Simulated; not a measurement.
# Sn: convergence and cost

The task, for Sn: sweep the mixing preconditioner, then test the SCF method.

Computed with an electronic-structure code (DFT r2SCAN, scalar-relativistic, plane waves, PAW, unless a step's input says otherwise).

2 further runs of the same task are left out: 1 for a broken database entry, 1 set aside as unsound or not needed. Runs told in other sessions of the task aren't counted.

## (1) Starting point

It takes space group I4/mmm (No. 139, tetragonal). The conventional cell has a = 3.182 Å, b = 3.182 Å, c = 5.831 Å, α = 90.00°, β = 90.00°, γ = 90.00°. Sn (site symmetry 4/mmm) is surrounded by 4 Sn at 3.18 Å.

As a file:

```cif
data_structure
_symmetry_space_group_name_H-M 'I4/mmm'
_symmetry_Int_Tables_number 139
_cell_length_a 3.1815
_cell_length_b 3.1815
_cell_length_c 5.8313
_cell_angle_alpha 90.000
_cell_angle_beta 90.000
_cell_angle_gamma 90.000
_cell_volume 59.02
loop_
_atom_site_label
_atom_site_type_symbol
_atom_site_symmetry_multiplicity
_atom_site_Wyckoff_symbol
_atom_site_fract_x
_atom_site_fract_y
_atom_site_fract_z
_atom_site_occupancy
Sn1 Sn 2 a 0.00000 0.00000 0.00000 1
```

Source of the structure: the Crystallography Open Database. It is taken as it stands there.

## (2) The base input

input.yaml reads:

```yaml
crystal:
  lattice:
    - [-1.59075, 1.59075, 2.91565]
    - [1.59075, -1.59075, 2.91565]
    - [1.59075, 1.59075, -2.91565]
  atoms:
    - { symbol: Sn, position: [0.0, 0.0, 0.0] }
basis:
  ecutwfc: 500
kpoints:
  mp_grid: { grid: [18, 18, 18] }
hamiltonian:
  xc: r2scan
scf:
  occupations: { method: gaussian, width: 0.1 }
output:
  forces: true
  stress: true
  eigenvalues: true
  populations: true
```

Its results, from an earlier run: -6038.3615 eV/atom at zero smearing, pressure -2.79 GPa, largest force 0.000 eV/Å, no gap on the mesh, in 6 SCF cycles and 46 s.

## (3) Mixing preconditioner set to none

input.yaml, as its differences from that of step 2:

```diff
@@ -15,2 +15,6 @@
   occupations: { method: gaussian, width: 0.1 }
+  mixing: { preconditioner: none }
+  max_iter: 120
+  lower_state_search: "off"
+  initial_density: { chi_scale: 0, normalization: atom }
 output:
@@ -19,2 +23 @@
   eigenvalues: true
-  populations: true
```

The run is started by

```console
$ dft run input.yaml --threads 1 --pin off --max-ram 2560MiB --backend cpu --events-out ev --progress --plain --runs-dir out
```

The log of the run (excerpt; [...] marks lines left out):

```text
Warning: RAYON_NUM_THREADS=1 ignored (pool sized by the plan → 1); use --threads N
[...]
Pseudopotentials: kind: paw
Pseudopotential: Sn, paw, valence charge 14, recommended cutoff 500 eV (meta_gga), Sn.paw
Functional definition: r2SCAN
[...]
Crystal: 1 atoms, lattice volume = 29.512 Å³
Basis set: ecut = 500 eV, 755 PW (Γ), exchange–correlation on 108×108×108 points (64 copies of the dense FFT grid, shifted against one another)
Bands: 11, of which v1, the nominal top of the filled ones, is band 7 counted from 1 (6 counted from 0)
Symmetry: 16 space group operations
Space group: I4/mmm (ITA 139), of the structure as read, at distance tolerance 3.1e-5 Å
k-points: 480 of 5832
[...]
SCF iter   1: F=-6038.356100 eV  HF=-6038.350549 eV  |F-HF|=5.55e-3  |Δ(HF+E_count)|=         —  Δρ=1.15e-2  dr2=3.77e-2  dr2_τ=2.64e-4  ethr=2.66e-4  ⟨swp⟩=1.0  Hψ=40169  notcnv=0
[...]
SCF iter   6: F=-6038.362824 eV  HF=-6038.362824 eV  |F-HF|=2.44e-8  |Δ(HF+E_count)|=   5.70e-7  Δρ=5.43e-6  dr2=8.99e-9  dr2_τ=6.88e-11  ethr=7.14e-10  ⟨swp⟩=6.9  Hψ=24837  notcnv=0
[...]
SCF converged after 6 iterations
Free energy (F): -6038.362824 eV
[...]
E sigma→0 (E₀):  -6038.361508 eV
Entropy (-TS):   -0.002632 eV (-2.632 meV/atom)
Fermi energy:    9.660778 eV
[...]
--- Forces (eV/Å), atoms counted from 1 ---
  atom   1  Sn     0.00000000     0.00000000    -0.00000000
[...]
--- Stress (GPa, compression-positive) ---
       -2.378273       0.000000      -0.000000
        0.000000      -2.378273       0.000000
        0.000000       0.000000      -3.620212
  P = ⅓ Tr σ = -2.7923 GPa (-27.923 kbar)
--- Band table (eV; the first three rows and the last of 480) ---
  k-point 0: bands = ["-12.7643", "-12.6872", "-12.5908", "-12.5908", "-12.4909", "-1.4765", "15.6977", "17.3340", "17.3340", "20.8192", "21.0661"]
[...]
```

It took 30 s on 1 thread of Intel Xeon at 2.50GHz (Skylake/Cascade Lake), shared host; peak memory 0.54 GiB.

Read-out: -6038.3615 eV/atom at zero smearing, pressure -2.79 GPa and no gap on the mesh.

## (4) Mixing preconditioner set to kerker-dos

input.yaml, as its differences from that of step 3:

```diff
@@ -15,3 +15,3 @@
   occupations: { method: gaussian, width: 0.1 }
-  mixing: { preconditioner: none }
+  mixing: { preconditioner: kerker_dos }
   max_iter: 120
```

The run is started by

```console
$ dft run input.yaml --threads 1 --pin off --max-ram 2560MiB --backend cpu --events-out ev --progress --plain --runs-dir out
```

The log of the run (excerpt; [...] marks lines left out):

```text
Warning: RAYON_NUM_THREADS=1 ignored (pool sized by the plan → 1); use --threads N
[...]
[... 3 set-up lines as earlier in the session ...]
[...]
Crystal: 1 atoms, lattice volume = 29.512 Å³
Basis set: ecut = 500 eV, 755 PW (Γ), exchange–correlation on 108×108×108 points (64 copies of the dense FFT grid, shifted against one another)
Bands: 11, of which v1, the nominal top of the filled ones, is band 7 counted from 1 (6 counted from 0)
[... 2 set-up lines as earlier in the session ...]
k-points: 480 of 5832
[...]
SCF iter   1: F=-6038.356100 eV  HF=-6038.350549 eV  |F-HF|=5.55e-3  |Δ(HF+E_count)|=         —  Δρ=1.15e-2  dr2=3.77e-2  dr2_τ=2.64e-4  ethr=2.66e-4  ⟨swp⟩=1.0  Hψ=40169  notcnv=0
[...]
SCF iter   6: F=-6038.362824 eV  HF=-6038.362824 eV  |F-HF|=1.83e-8  |Δ(HF+E_count)|=   9.02e-7  Δρ=6.93e-6  dr2=1.92e-8  dr2_τ=2.66e-10  ethr=7.14e-10  ⟨swp⟩=7.0  Hψ=27139  notcnv=0
[...]
SCF converged after 6 iterations
Free energy (F): -6038.362824 eV
[...]
E sigma→0 (E₀):  -6038.361508 eV
Entropy (-TS):   -0.002633 eV (-2.633 meV/atom)
Fermi energy:    9.660784 eV
[...]
--- Forces (eV/Å), atoms counted from 1 ---
  atom   1  Sn     0.00000000     0.00000000     0.00000000
[...]
--- Stress (GPa, compression-positive) ---
       -2.378221       0.000000      -0.000000
        0.000000      -2.378221       0.000000
        0.000000      -0.000000      -3.620517
  P = ⅓ Tr σ = -2.7923 GPa (-27.923 kbar)
--- Band table (eV; the first three rows and the last of 480) ---
  k-point 0: bands = ["-12.7644", "-12.6873", "-12.5909", "-12.5909", "-12.4910", "-1.4765", "15.6977", "17.3340", "17.3340", "20.8192", "21.0661"]
[...]
```

Run time: 35 s. Hardware: 1 thread of Intel Xeon at 2.50GHz (Skylake/Cascade Lake), shared host; peak memory 0.54 GiB.

Read-out: -6038.3615 eV/atom at zero smearing, pressure -2.79 GPa and no gap on the mesh.

## (5) Mixing preconditioner set to ldos

input.yaml, as its differences from that of step 4:

```diff
@@ -15,3 +15,3 @@
   occupations: { method: gaussian, width: 0.1 }
-  mixing: { preconditioner: kerker_dos }
+  mixing: { preconditioner: ldos }
   max_iter: 120
```

The run is started by

```console
$ dft run input.yaml --threads 1 --pin off --max-ram 2560MiB --backend cpu --events-out ev --progress --plain --runs-dir out
```

The log of the run (excerpt; [...] marks lines left out):

```text
Warning: RAYON_NUM_THREADS=1 ignored (pool sized by the plan → 1); use --threads N
[...]
[... 3 set-up lines as earlier in the session ...]
[...]
Crystal: 1 atoms, lattice volume = 29.512 Å³
Basis set: ecut = 500 eV, 755 PW (Γ), exchange–correlation on 108×108×108 points (64 copies of the dense FFT grid, shifted against one another)
Bands: 11, of which v1, the nominal top of the filled ones, is band 7 counted from 1 (6 counted from 0)
[... 2 set-up lines as earlier in the session ...]
k-points: 480 of 5832
[...]
SCF iter   1: F=-6038.356100 eV  HF=-6038.350549 eV  |F-HF|=5.55e-3  |Δ(HF+E_count)|=         —  Δρ=1.15e-2  dr2=3.77e-2  dr2_τ=2.64e-4  ethr=2.66e-4  ⟨swp⟩=1.0  Hψ=40169  notcnv=0
[...]
SCF iter   6: F=-6038.362824 eV  HF=-6038.362824 eV  |F-HF|=3.28e-8  |Δ(HF+E_count)|=   1.05e-6  Δρ=7.42e-6  dr2=1.00e-8  dr2_τ=2.57e-10  ethr=7.14e-10  ⟨swp⟩=7.0  Hψ=27283  notcnv=0
[...]
SCF converged after 6 iterations
Free energy (F): -6038.362824 eV
[...]
E sigma→0 (E₀):  -6038.361508 eV
Entropy (-TS):   -0.002632 eV (-2.632 meV/atom)
Fermi energy:    9.660789 eV
[...]
--- Forces (eV/Å), atoms counted from 1 ---
  atom   1  Sn     0.00000000     0.00000000    -0.00000000
[...]
--- Stress (GPa, compression-positive) ---
       -2.378375       0.000000       0.000000
        0.000000      -2.378375       0.000000
       -0.000000      -0.000000      -3.620281
  P = ⅓ Tr σ = -2.7923 GPa (-27.923 kbar)
--- Band table (eV; the first three rows and the last of 480) ---
  k-point 0: bands = ["-12.7644", "-12.6872", "-12.5908", "-12.5908", "-12.4910", "-1.4765", "15.6977", "17.3340", "17.3340", "20.8192", "21.0661"]
[...]
```

It took 33 s on 1 thread of Intel Xeon at 2.50GHz (Skylake/Cascade Lake), shared host; peak memory 0.55 GiB.

Result: -6038.3615 eV/atom at zero smearing, pressure -2.79 GPa and no gap on the mesh.

## (6) Mixing preconditioner set to local-kerker

input.yaml, as its differences from that of step 5:

```diff
@@ -15,3 +15,3 @@
   occupations: { method: gaussian, width: 0.1 }
-  mixing: { preconditioner: ldos }
+  mixing: { preconditioner: local_kerker }
   max_iter: 120
```

The run is started by

```console
$ dft run input.yaml --threads 1 --pin off --max-ram 2560MiB --backend cpu --events-out ev --progress --plain --runs-dir out
```

The log of the run (excerpt; [...] marks lines left out):

```text
Warning: RAYON_NUM_THREADS=1 ignored (pool sized by the plan → 1); use --threads N
[...]
[... 3 set-up lines as earlier in the session ...]
[...]
Crystal: 1 atoms, lattice volume = 29.512 Å³
Basis set: ecut = 500 eV, 755 PW (Γ), exchange–correlation on 108×108×108 points (64 copies of the dense FFT grid, shifted against one another)
Bands: 11, of which v1, the nominal top of the filled ones, is band 7 counted from 1 (6 counted from 0)
[... 2 set-up lines as earlier in the session ...]
k-points: 480 of 5832
[...]
SCF iter   1: F=-6038.356100 eV  HF=-6038.350549 eV  |F-HF|=5.55e-3  |Δ(HF+E_count)|=         —  Δρ=1.15e-2  dr2=3.77e-2  dr2_τ=2.64e-4  ethr=2.66e-4  ⟨swp⟩=1.0  Hψ=40169  notcnv=0
[...]
SCF iter   6: F=-6038.362824 eV  HF=-6038.362824 eV  |F-HF|=7.72e-9  |Δ(HF+E_count)|=   6.44e-7  Δρ=6.74e-6  dr2=1.15e-8  dr2_τ=5.59e-10  ethr=7.14e-10  ⟨swp⟩=7.0  Hψ=27787  notcnv=0
[...]
SCF converged after 6 iterations
Free energy (F): -6038.362824 eV
[...]
E sigma→0 (E₀):  -6038.361508 eV
Entropy (-TS):   -0.002633 eV (-2.633 meV/atom)
Fermi energy:    9.660790 eV
[...]
--- Forces (eV/Å), atoms counted from 1 ---
  atom   1  Sn     0.00000000     0.00000000     0.00000000
[...]
--- Stress (GPa, compression-positive) ---
       -2.378009      -0.000000       0.000000
       -0.000000      -2.378009       0.000000
       -0.000000      -0.000000      -3.619904
  P = ⅓ Tr σ = -2.7920 GPa (-27.920 kbar)
--- Band table (eV; the first three rows and the last of 480) ---
  k-point 0: bands = ["-12.7643", "-12.6871", "-12.5907", "-12.5907", "-12.4909", "-1.4765", "15.6979", "17.3340", "17.3340", "20.8191", "21.0663"]
[...]
```

Run time: 38 s. Hardware: 1 thread of Intel Xeon at 2.50GHz (Skylake/Cascade Lake), shared host; peak memory 0.54 GiB.

This run gives -6038.3615 eV/atom at zero smearing, pressure -2.79 GPa and no gap on the mesh.

## (7) What the mixing preconditioner changes

Each run starts from the atoms' densities, without the program's better default start.

| mixing preconditioner | converged | SCF cycles | energy above the lowest (meV/atom) | CPU time |
| --- | --- | --- | --- | --- |
| none | yes | 6 | 0.00 | 30 s |
| kerker-dos | yes | 6 | 0.00 | 35 s |
| ldos | yes | 6 | 0.00 | 33 s |
| local-kerker | yes | 6 | 0.00 | 38 s |

Times: CPU seconds on a shared machine, a rough guide.

Residual dr2 (eV) at cycles 1, 3, 5 and 9:

```
mixing preconditioner        1        3        5     9
                 none  3.8e-02  2.6e-04  2.0e-07  done
           kerker-dos  3.8e-02  1.4e-04  3.8e-07  done
                 ldos  3.8e-02  9.0e-04  4.7e-07  done
         local-kerker  3.8e-02  1.7e-04  7.2e-07  done
```

(Part 1 of 2 ends here.)
